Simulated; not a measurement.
**ZrSiRu: one candidate structure**

Where does ZrSiRu go from the start given, structure reported for this formula (P-62m, No. 189)?

Computed with an electronic-structure code (DFT PBE, scalar-relativistic, plane waves, PAW, unless a step's input says otherwise).

1 further run of the same task is left out (it didn't finish).

## (1) Starting point

Symmetry: P-62m, No. 189, hexagonal system. Conventional cell: a = 6.684 Å, b = 6.684 Å, c = 3.672 Å, α = 90.00°, β = 90.00°, γ = 120.00°. Zr (site symmetry m2m) has 5 Si at 2.72 to 2.81 Å and 6 Ru at 2.88 to 3.06 Å as nearest neighbours. Si (site symmetry -62m) has 6 Ru at 2.47 Å and 3 Zr at 2.81 Å as nearest neighbours. Around Si (site symmetry -6) lie 3 Ru at 2.56 Å and 6 Zr at 2.72 Å. Around Ru (site symmetry m2m) lie 4 Si at 2.47 to 2.56 Å.

Structure file:

```xyz
9
Lattice="6.6838 0.0000 0.0000 -3.3419 5.7883 0.0000 0.0000 0.0000 3.6717" Properties=species:S:1:pos:R:3 pbc="T T T"
Zr    3.8766    0.0000    1.8358
Zr    1.4036    2.4311    1.8358
Zr   -1.9383    3.3572    1.8358
Si    0.0000    0.0000    1.8358
Si    0.0000    3.8589    0.0000
Si    3.3419    1.9294    0.0000
Ru    1.6576    0.0000    0.0000
Ru    2.5131    4.3528    0.0000
Ru   -0.8288    1.4355    0.0000
```

## (2) A first look at the start

Contents of input.yaml:

```yaml
crystal:
  lattice:
    - [6.6837997429, 0.0, 0.0]
    - [-3.3418998714, 5.7883403711, 0.0]
    - [0.0, 0.0, 3.6717]
  atoms:
    - { symbol: Zr, position: [0.58, 0.0, 0.5] }
    - { symbol: Zr, position: [0.42, 0.42, 0.5] }
    - { symbol: Zr, position: [0.0, 0.58, 0.5] }
    - { symbol: Si, position: [0.0, 0.0, 0.5] }
    - { symbol: Si, position: [0.3333333333, 0.6666666667, 0.0] }
    - { symbol: Si, position: [0.6666666667, 0.3333333333, 0.0] }
    - { symbol: Ru, position: [0.248, 0.0, 0.0] }
    - { symbol: Ru, position: [0.752, 0.752, 0.0] }
    - { symbol: Ru, position: [0.0, 0.248, 0.0] }
basis:
  ecutwfc: 420
kpoints:
  mp_grid: { grid: [3, 3, 6] }
hamiltonian:
  xc: pbe
scf:
  occupations: { method: gaussian, width: 0.1 }
  lower_state_search: "off"
output:
  forces: true
  stress: true
  eigenvalues: true
```

The run is started by

```
$ dft run input.yaml --threads 1 --pin off --max-ram 2560MiB --backend cpu --events-out ev --progress --plain --runs-dir out
```

The log of the run, cut to the lines that bear on the results:

```text
[...]
SCF converged after 6 iterations
Free energy (F): -32103.435455 eV
[...]
E sigma→0 (E₀):  -32103.423050 eV
Entropy (-TS):   -0.024810 eV (-2.757 meV/atom)
Fermi energy:    16.926373 eV
[...]
--- Forces (eV/Å), atoms counted from 1 ---
  atom   1  Zr     0.34658236    -0.00000000    -0.00000000
  atom   2  Zr    -0.17329118    -0.30014913     0.00000000
  atom   3  Zr    -0.17329118     0.30014913     0.00000000
  atom   4  Si     0.00000000     0.00000000    -0.00000000
  atom   5  Si    -0.00000000     0.00000000     0.00000000
  atom   6  Si    -0.00000000     0.00000000    -0.00000000
  atom   7  Ru    -0.58009082     0.00000000     0.00000000
  atom   8  Ru     0.29004541     0.50237339    -0.00000000
[...]
--- Stress (GPa, compression-positive) ---
        2.397640      -0.000000      -0.000000
       -0.000000       2.397640       0.000000
       -0.000000       0.000000       4.138385
  P = ⅓ Tr σ = 2.9779 GPa (29.779 kbar)
--- Band table (eV; the first three rows and the last of 12) ---
[...]
```

Wall time 7.2 s (1 thread of Arm Neoverse V2, shared host); peak memory 0.38 GiB.

The probe gives pressure 3.0 GPa, largest force 0.58 eV/Å, gap on this mesh none (metal). With stress or forces this large, a rough relaxation on a coarse mesh goes ahead of the careful one.

(Continued in part 2 of 3.)
